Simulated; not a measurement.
# CuAu: energies, forces and stress near the listed structure

How do energy, forces, pressure and gap of CuAu change under further strains and shifts, other functionals? Each case is one self-consistent run.

Method: DFT PBEsol, scalar-relativistic, plane waves, PAW.

1 further run of the same task is left out (set aside as unsound or not needed).

### 1 Starting point

Symmetry: P4/mmm, No. 123, tetragonal system. The conventional cell has a = 2.800 Å, b = 2.800 Å, c = 3.670 Å, α = 90.00°, β = 90.00°, γ = 90.00°. Cu (site symmetry 4/mmm) is surrounded by 8 Au at 2.70 Å and 4 Cu at 2.80 Å. Au (site symmetry 4/mmm) is surrounded by 8 Cu at 2.70 Å and 4 Au at 2.80 Å.

Structure file:

```
CELL_PARAMETERS angstrom
2.80000 0.00000 0.00000
0.00000 2.80000 0.00000
0.00000 0.00000 3.67000
ATOMIC_POSITIONS crystal
Cu 0.50000 0.50000 0.50000
Au 0.00000 0.00000 0.00000
```

The structure comes from the Crystallography Open Database.

### 2 A change within a subgroup

What differs from the listed cell: strain xx, yy, zz, yz, xz, xy = +9.6, -1.6, +4.4, -6.0, +0.0, +0.0 %; atoms moved by 0.06 Å root mean square, at most 0.06 Å.

Input file input.yaml:

```yaml
crystal:
  lattice:
    - [3.067624, 0.0, 0.0]
    - [0.0, 2.753996, -0.168]
    - [0.0, -0.2202, 3.8320305]
  atoms:
    - { symbol: Cu, position: [0.5, 0.5211659447, 0.4974482491] }
    - { symbol: Au, position: [0.0, -0.0211659447, 0.0025517509] }
basis:
  ecutwfc: 420
kpoints:
  mp_grid: { grid: [12, 14, 10] }
hamiltonian:
  xc: pbesol
scf:
  occupations: { method: gaussian, width: 0.1 }
output:
  forces: true
  stress: true
  eigenvalues: true
```

Launch:

```
$ dft run input.yaml --threads 1 --pin off --max-ram 1331MiB --backend cpu --events-out ev --progress --plain --runs-dir out
```

Output, shortened:

```text
Warning: RAYON_NUM_THREADS=1 ignored (pool sized by the plan → 1); use --threads N
[...]
Pseudopotentials: kind: paw
Pseudopotential: Cu, paw, valence charge 19, recommended cutoff 420 eV (normal), Cu.paw
Pseudopotential: Au, paw, valence charge 19, recommended cutoff 420 eV (normal), Au.paw
Functional definition: PBEsol
[...]
Crystal: 2 atoms, lattice volume = 32.260 Å³
Basis set: ecut = 420 eV, 629 PW (Γ), exchange–correlation on 48×40×54 points (8 copies of the dense FFT grid, shifted against one another)
Bands: 23, of which v1, the nominal top of the filled ones, is band 19 counted from 1 (18 counted from 0)
Symmetry: 2 space group operations
Space group: Pm (ITA 6), of the structure as read, at distance tolerance 3.2e-5 Å
k-points: 504 of 1680 (time reversal used)
[...]
SCF iter   1: F=—  HF=-19595.718700 eV  |F-HF|=—  |Δ(HF+E_count)|=         —  Δρ=1.75e-2  dr2=5.98e-2  ethr=1.77e-3  ⟨swp⟩=5.3  Hψ=43925  notcnv=0
[...]
SCF iter   7: F=-19595.707524 eV  HF=-19595.707524 eV  |F-HF|=2.04e-8  |Δ(HF+E_count)|=   9.83e-9  Δρ=1.05e-5  dr2=4.90e-8  ethr=2.63e-10  ⟨swp⟩=4.5  Hψ=42007  notcnv=0
[...]
SCF converged after 7 iterations
Free energy (F): -19595.707524 eV
[...]
E sigma→0 (E₀):  -19595.705973 eV
Entropy (-TS):   -0.003101 eV (-1.551 meV/atom)
Fermi energy:    16.325462 eV
[...]
--- Forces (eV/Å), atoms counted from 1 ---
  atom   1  Cu    -0.00000000    -0.13611327    -0.09114068
  atom   2  Au     0.00000000     0.13610639     0.09115172
[...]
--- Stress (GPa, compression-positive) ---
      -14.759158      -0.000000       0.000000
       -0.000000     -10.092194       2.579798
        0.000000       2.579797     -13.942243
  P = ⅓ Tr σ = -12.9312 GPa (-129.312 kbar)
--- Band table (eV; the first three rows and the last of 504) ---
  k-point 0: bands = ["-95.3593", "-89.1862", "-52.9204", "-52.8901", "-52.8700", "-40.5704", "-40.5130", "-40.4949", "7.4293", "10.3029", "10.7325", "12.2269", "12.9304", "13.7137", "13.8750", "14.5003", "14.7143", "14.8757", "15.1472", "18.5266", "23.4585", "24.0920", "28.2284"]
[...]
```

It took 57 s on 1 thread of an x86-64 CPU, shared host; peak memory 0.64 GiB.

Sizes of the forces (eV/Å): Cu1 0.16, Au2 0.16.

### 3 Another functional, on a distorted cell: LDA

The change: strain xx, yy, zz, yz, xz, xy = -0.7, -0.7, -0.7, +0.0, +0.0, +0.0 %.

Input file input.yaml:

```yaml
crystal:
  lattice:
    - [2.7797, 0.0, 0.0]
    - [0.0, 2.7797, 0.0]
    - [0.0, 0.0, 3.6433925]
  atoms:
    - { symbol: Cu, position: [0.5, 0.5, 0.5] }
    - { symbol: Au, position: [0.0, 0.0, 0.0] }
basis:
  ecutwfc: 420
kpoints:
  mp_grid: { grid: [16, 16, 12] }
hamiltonian:
  xc: lda
scf:
  occupations: { method: gaussian, width: 0.1 }
output:
  forces: true
  stress: true
  eigenvalues: true
```

Launch:

```
$ dft run input.yaml --threads 1 --pin off --max-ram 1331MiB --backend cpu --events-out ev --progress --plain --runs-dir out
```

Output, shortened:

```text
Warning: RAYON_NUM_THREADS=1 ignored (pool sized by the plan → 1); use --threads N
[...]
[... 3 set-up lines as earlier in the session ...]
Functional definition: SPW92
[...]
Crystal: 2 atoms, lattice volume = 28.152 Å³
Basis set: ecut = 420 eV, 545 PW (Γ)
Bands: 23, of which v1, the nominal top of the filled ones, is band 19 counted from 1 (18 counted from 0)
Symmetry: 16 space group operations
Space group: P4/mmm (ITA 123), of the structure as read, at distance tolerance 3.0e-5 Å
k-points: 315 of 3072
[...]
SCF iter   1: F=—  HF=-19420.784958 eV  |F-HF|=—  |Δ(HF+E_count)|=         —  Δρ=1.83e-2  dr2=4.61e-2  ethr=1.77e-3  ⟨swp⟩=5.0  Hψ=27253  notcnv=0
[...]
SCF iter   7: F=-19420.774537 eV  HF=-19420.774537 eV  |F-HF|=1.76e-8  |Δ(HF+E_count)|=   2.16e-8  Δρ=8.31e-6  dr2=2.84e-8  ethr=2.63e-10  ⟨swp⟩=4.6  Hψ=25535  notcnv=0
[...]
SCF converged after 7 iterations
Free energy (F): -19420.774537 eV
[...]
E sigma→0 (E₀):  -19420.772769 eV
Entropy (-TS):   -0.003537 eV (-1.768 meV/atom)
Fermi energy:    19.460951 eV
[...]
--- Forces (eV/Å), atoms counted from 1 ---
  atom   1  Cu     0.00000000     0.00000000     0.00000000
  atom   2  Au    -0.00000000    -0.00000000     0.00000000
[...]
--- Stress (GPa, compression-positive) ---
       -3.284839       0.000000       0.000000
        0.000000      -3.284839       0.000000
        0.000000       0.000000      -4.545585
  P = ⅓ Tr σ = -3.7051 GPa (-37.051 kbar)
--- Band table (eV; the first three rows and the last of 315) ---
  k-point 0: bands = ["-92.1070", "-86.6624", "-49.9420", "-49.9238", "-49.9238", "-37.9609", "-37.8974", "-37.8974", "9.2597", "12.5511", "12.7144", "15.2317", "15.2317", "16.3800", "16.4604", "17.2158", "17.6971", "17.9348", "17.9348", "21.4223", "27.6984", "29.4797", "29.4797"]
[...]
```

Run time: 22 s. Hardware: 1 thread of an x86-64 CPU, shared host; peak memory 0.47 GiB.

### 4 A run with other settings

Edit input.yaml of step 3 so:

```diff
@@ -15,6 +15,7 @@
 scf:
-  occupations: { method: gaussian, width: 0.1 }
+  occupations: { method: fixed }
+  max_iter: 75
 output:
   forces: true
+  eigenvalues: true
   stress: true
-  eigenvalues: true
```

Launch:

```
$ dft run input.yaml --threads 1 --pin off --max-ram 1331MiB --backend cpu --events-out ev --progress --plain --runs-dir out
```

Output, shortened:

```text
Warning: RAYON_NUM_THREADS=1 ignored (pool sized by the plan → 1); use --threads N
[...]
[... 4 set-up lines as earlier in the session ...]
[...]
Crystal: 2 atoms, lattice volume = 28.152 Å³
Basis set: ecut = 420 eV, 545 PW (Γ)
Bands: 23, of which v1, the nominal top of the filled ones, is band 19 counted from 1 (18 counted from 0)
[... 2 set-up lines as earlier in the session ...]
k-points: 315 of 3072
[...]
SCF iter   1: F=—  HF=-19420.070188 eV  |F-HF|=—  |Δ(HF+E_count)|=         —  Δρ=2.61e-2  dr2=1.14e-1  ethr=1.77e-3  ⟨swp⟩=4.5  Hψ=25079  notcnv=0  defer=572
[...]
SCF iter   7: F=-19420.044947 eV  HF=-19420.044947 eV  |F-HF|=7.09e-9  |Δ(HF+E_count)|=   1.17e-7  Δρ=1.38e-5  dr2=1.87e-8  ethr=2.63e-10  ⟨swp⟩=6.0  Hψ=30892  notcnv=0
WARN: a fill by count may have filled part of one level: at k-index 309 the highest filled band, 20.331006 eV, and the lowest empty band, 20.331006 eV, stand 0.000e0 eV apart, within the solve's uncertainty, 3.162e-4 eV. If they are one level, whatever splits it, however little, can move [...]
SCF converged after 7 iterations
Free energy (F): -19420.044947 eV
[...]
E sigma→0 (E₀):  -19420.044947 eV
Fermi energy:    24.711641 eV
[...]
--- Forces (eV/Å), atoms counted from 1 ---
  atom   1  Cu     0.00000000    -0.00000000     0.00000000
  atom   2  Au    -0.00000000     0.00000000     0.00000000
[...]
--- Stress (GPa, compression-positive) ---
        2.211675       0.000000       0.000000
        0.000000       2.211675       0.000000
        0.000000       0.000000      -5.473640
  P = ⅓ Tr σ = -0.3501 GPa (-3.501 kbar)
--- Band table (eV; the first three rows and the last of 315) ---
  k-point 0: bands = ["-92.2350", "-86.7091", "-50.0588", "-50.0548", "-50.0548", "-38.0505", "-37.9090", "-37.9090", "9.2699", "12.5856", "12.6765", "15.1825", "15.1825", "16.3613", "16.3692", "17.1074", "17.6069", "17.8476", "17.8476", "21.4140", "27.6536", "29.4675", "29.4675"]
[...]
```

Run time: 25 s. Hardware: 1 thread of an x86-64 CPU, shared host; peak memory 0.46 GiB.

### 5 Can this result be trusted?

The program finished normally, with warnings (band overlap at count, metallic iterate, unresolved pair at count). Its log warns: «a fill by count may have filled part of one level: at k-index 309 the highest filled band, 20.331006 eV, and the lowest empty band, 20.331006 eV, stand 0.000e0 eV apart ...»

Look at the input: scf.occupations.method is fixed; scf.occupations.width is missing. The risk: fixed occupations where they can't hold. The run converged, but that does not make its result sound.

The way back: set scf.occupations.method to gaussian and scf.occupations.width to 0.1.

```tsv
run	ending	energy change	pressure (GPa)	gap (eV)	force (eV/Å)	cycles	time
step 3	converged	0	-3.7	0.00	0.00	7	22 s
altered	converged	+363.9 meV/atom (σ→0)	-0.4	0.00	0.00	7	25 s
```

Changing the smearing moves the energy by +363.9 meV/atom (σ→0 values), and the pressure goes from -3.7 to -0.4 GPa.

### 6 A change within a subgroup

The change: strain xx, yy, zz, yz, xz, xy = -1.2, -1.2, -7.2, -0.6, +0.6, +1.3 %; atoms moved by 0.15 Å root mean square, at most 0.15 Å.

Input file input.yaml:

```yaml
crystal:
  lattice:
    - [2.765056, 0.036064, 0.016884]
    - [0.036064, 2.765056, -0.016884]
    - [0.0221301, -0.0221301, 3.4039984]
  atoms:
    - { symbol: Cu, position: [0.4621192796, 0.4621192796, 0.5] }
    - { symbol: Au, position: [0.0378807204, 0.0378807204, 0.0] }
basis:
  ecutwfc: 420
kpoints:
  mp_grid: { grid: [14, 14, 12] }
hamiltonian:
  xc: pbesol
scf:
  occupations: { method: gaussian, width: 0.1 }
output:
  forces: true
  stress: true
  eigenvalues: true
  write_density: true
  write_potential: true
  elf: true
  volumetric_format: npy
```

Launch:

```
$ dft run input.yaml --threads 1 --pin off --max-ram 1331MiB --backend cpu --events-out ev --progress --plain --runs-dir out
```

Output:

```text
Warning: RAYON_NUM_THREADS=1 ignored (pool sized by the plan → 1); use --threads N
Engine: dft, x86_64-unknown-linux-gnu
[... 4 set-up lines as earlier in the session ...]
  exchange = pbesol_x
  correlation = pbesol_c
Crystal: 2 atoms, lattice volume = 26.019 Å³
Basis set: ecut = 420 eV, 525 PW (Γ), exchange–correlation on 40×40×48 points (8 copies of the dense FFT grid, shifted against one another)
Bands: 23, of which v1, the nominal top of the filled ones, is band 19 counted from 1 (18 counted from 0)
[... 1 set-up line as earlier in the session ...]
Space group: C2 (ITA 5), of the structure as read, at distance tolerance 3.0e-5 Å
k-points: 639 of 2352 (time reversal used)
Non-local potential: Cu, projectors of the file, l = 0: 3, l = 1: 2, l = 2: 3, l = 3: 1
Non-local potential: Au, projectors of the file, l = 0: 3, l = 1: 2, l = 2: 2, l = 3: 1
PAW form: soft (Blöchl's): semilocal exchange-correlation on the pseudo side does not see the compensation charge
PAW frozen core: Cu, regenerated for the run's functional, and the local potential with it (the file was generated under x = pbe(κ = 0.804, μ = 0.2195149727645171), c = pbe(β = 0.06672455060314922))
PAW frozen core: Au, regenerated for the run's functional, and the local potential with it (the file was generated under x = pbe(κ = 0.804, μ = 0.2195149727645171), c = pbe(β = 0.06672455060314922))
PAW one-centre angular grid: Cu, 590 points (default); XC on 64 Gauss nodes
PAW one-centre angular grid: Au, 590 points (default); XC on 64 Gauss nodes
Initial density: superposition of atomic densities (neutral atoms: chi_scale 0, normalization atom), corrected by the library's trained network
Initial wavefunctions: pseudopotential atomic-orbital guess
Functional: x = pbesol(κ = 0.804, μ = 0.12345679012345678), c = pbesol(β = 0.046)
SCF iter   1: F=—  HF=-19595.569653 eV  |F-HF|=—  |Δ(HF+E_count)|=         —  Δρ=1.70e-2  dr2=4.42e-2  ethr=1.77e-3  ⟨swp⟩=5.0  Hψ=54880  notcnv=0
preconditioner: auto → none  [metal: Δε(μ)=0.010 eV  Ē_g=11.612 eV  σ=0.100 eV  W_gap=0.06  n_scr=6 (ndim 8)  ℏωp=34.1 eV  f_vac=0.000  D(μ)=0.53/eV (n_scr^D=2)  sad-step TF]
SCF iter   2: F=—  HF=-19595.561870 eV  |F-HF|=—  |Δ(HF+E_count)|=   7.78e-3  Δρ=4.45e-3  dr2=3.57e-3  ethr=1.16e-4  ⟨swp⟩=2.0  Hψ=25089  notcnv=0  defer=39
SCF iter   3: F=—  HF=-19595.560911 eV  |F-HF|=—  |Δ(HF+E_count)|=   9.59e-4  Δρ=1.36e-3  dr2=3.10e-4  ethr=9.40e-6  ⟨swp⟩=2.6  Hψ=23187  notcnv=0  defer=39
SCF iter   4: F=—  HF=-19595.560834 eV  |F-HF|=—  |Δ(HF+E_count)|=   7.71e-5  Δρ=1.93e-4  dr2=5.64e-6  ethr=8.16e-7  ⟨swp⟩=2.1  Hψ=17349  notcnv=0  defer=39
SCF iter   5: F=—  HF=-19595.560841 eV  |F-HF|=—  |Δ(HF+E_count)|=   6.29e-6  Δρ=6.61e-5  dr2=2.40e-7  ethr=1.48e-8  ⟨swp⟩=2.0  Hψ=21761  notcnv=0  defer=39
SCF iter   6: F=-19595.560841 eV  HF=-19595.560841 eV  |F-HF|=1.18e-8  |Δ(HF+E_count)|=   8.55e-7  Δρ=7.57e-6  dr2=1.04e-8  ethr=2.63e-10  ⟨swp⟩=8.6  Hψ=98737  notcnv=0
SCF 1 converged in 6 iterations: F = -19595.560841 eV  dr2 = 1.04e-8
  Residual-converged pass: ⟨swp⟩=1.0  Hψ=17259  notcnv=0  max |occ|·‖R‖ = 7.1e-9 eV (tolerance 1.0e-8 eV)  dr2=1.04e-8  dr2_onsite=1.28e-8  max |Δocc| = 6.4e-11
SCF converged after 6 iterations
Free energy (F): -19595.560841 eV
Harris-Foulkes:  -19595.560841 eV  (|F-HF|=1.18e-8)
Internal energy: -19595.558147 eV  (E = F + TS)
E sigma→0 (E₀):  -19595.559494 eV
Entropy (-TS):   -0.002694 eV (-1.347 meV/atom)
Fermi energy:    21.800673 eV
--- Per-component energies (eV) ---
  E_band       = -467.160147
  E_kinetic    = 910.012474
  E_local      = -5576.428230  (includes V_loc(G=0)·N_el)
  E_nonlocal   = 472.309665
  E_hartree    = 2469.298727
  E_xc         = -318.179427
  E_vxc        = -393.442210  (∫ρ·V_xc dr)
  E_paw        = -11194.816516  (= ΣΔE_a)
  E_vpaw       = -818.214451  (= ΣTr[D̂ρ^β])
  E_aug_tail   = 0.001609  (compensation charges beyond the density's cutoff)
  E_ewald      = -6358.272130
  E_core_change = 0.515681  (= ΣΔE_core)
  E_smearing   = -0.002694  (= −TS)
  E_closure    = -0.000000  (closes the sum)
  Σ components = -19595.560841   (vs F -19595.560841, Δ=0.00e0)
--- Forces (eV/Å), atoms counted from 1 ---
  atom   1  Cu     1.43429412     1.43429412    -0.00000000
  atom   2  Au    -1.43431059    -1.43431059     0.00000000
  max |Σ_I F_I| component: 1.65e-5 eV/Å
--- Stress (GPa, compression-positive) ---
       22.931689       2.990089      -1.517142
        2.990089      22.931689       1.517142
       -1.517142       1.517142      31.477154
  P = ⅓ Tr σ = 25.7802 GPa (257.802 kbar)
--- Band table (eV; the first three rows and the last of 639) ---
  k-point 0: bands = ["-90.5346", "-84.4988", "-48.0970", "-48.0655", "-48.0522", "-35.9052", "-35.8246", "-35.8107", "10.8391", "14.3469", "14.3691", "16.9873", "17.2033", "18.3218", "18.5566", "19.4310", "19.8133", "20.0317", "20.2837", "24.7247", "31.4975", "31.7730", "32.3579"]
  k-point 1: bands = ["-90.5346", "-84.4988", "-48.0970", "-48.0655", "-48.0521", "-35.9064", "-35.8246", "-35.8106", "10.9434", "14.3626", "14.4137", "17.0001", "17.2071", "18.3243", "18.5147", "19.3958", "19.8025", "20.0076", "20.2365", "24.1263", "31.8354", "31.9419", "32.9343"]
  k-point 2: bands = ["-90.5346", "-84.4987", "-48.0971", "-48.0655", "-48.0521", "-35.9096", "-35.8245", "-35.8105", "11.2477", "14.4074", "14.5411", "17.0370", "17.2030", "18.3247", "18.4312", "19.2973", "19.7694", "19.9273", "20.1116", "22.7973", "32.4222", "32.4668", "34.5497"]
  k-point 638: bands = ["-90.5315", "-84.4831", "-48.0944", "-48.0872", "-48.0718", "-36.0030", "-35.9794", "-35.8856", "14.4057", "15.0568", "15.2381", "17.6045", "17.7446", "18.0244", "18.8547", "19.3788", "19.8372", "19.9346", "26.4086", "26.6979", "27.7749", "28.4420", "28.7251"]
```

Wall time 89 s (1 thread of an x86-64 CPU, shared host); peak memory 0.65 GiB.

The maps below are laid out on this run's own conventional cell (a, b, c = 3.860, 3.961, 3.404 Å).

Density in a lattice plane of the grid's cell (edges 3.96 and 3.40 Å, at 0.500 of the third edge), which holds Cu and Au.

Ten even steps from ' ' (0.15 e/Å³) to '@' (58.45 e/Å³):
```
                ....::::::....                  
                  ..........                    
                      ..                        
                                                
                                                
                                                
::--::..                                      ..
**##++--..                                  ..--
@@@@##==..                                  ..==
**##++--..                                  ..--
::--::..                                      ..
                                                
                                                
                                                
                      ..                        
                  ..........                    
                ....::::::....                  
                ....::::::....                  
```
Columns run along the first of these edges and rows up along the second, over one cell in 24 and 18 even steps from the bottom left corner. Atoms in the plane (fractional): Cu at (0.04, 0.50), Au at (0.46, 1.00).

ELF in the same plane.

Ten even steps from ' ' (0.14) to '@' (0.90):
```
      ....::--==++**######**++++==::....        
      ....::--==++++******++++==--::....        
        ..::::--==++++++++++==--::......        
          ..::::--==========--::......          
            ....::::------::::......            
........      ....................            ..
==++==::..      ............                ..--
%%@@##++::                                ..::++
@@@@%%**--..                              ..--**
%%@@##++::                                ..::++
==++==::..      ............                ..--
........      ....................            ..
            ....::::------::::......            
          ..::::--==========--::......          
        ..::::--==++++++++++==--::......        
      ....::--==++++******++++==--::....        
      ....::--==++**######**++++==::....        
      ....::--++++**##%%%%##**++==::....        
```
Columns run along the first of these edges and rows up along the second, over one cell in 24 and 18 even steps from the bottom left corner. Atoms in the plane (fractional): Cu at (0.04, 0.50), Au at (0.46, 1.00).

Both are smooth fields of the valence electrons: close to the nuclei they are not physical.

(Part 1 of 2 ends here.)
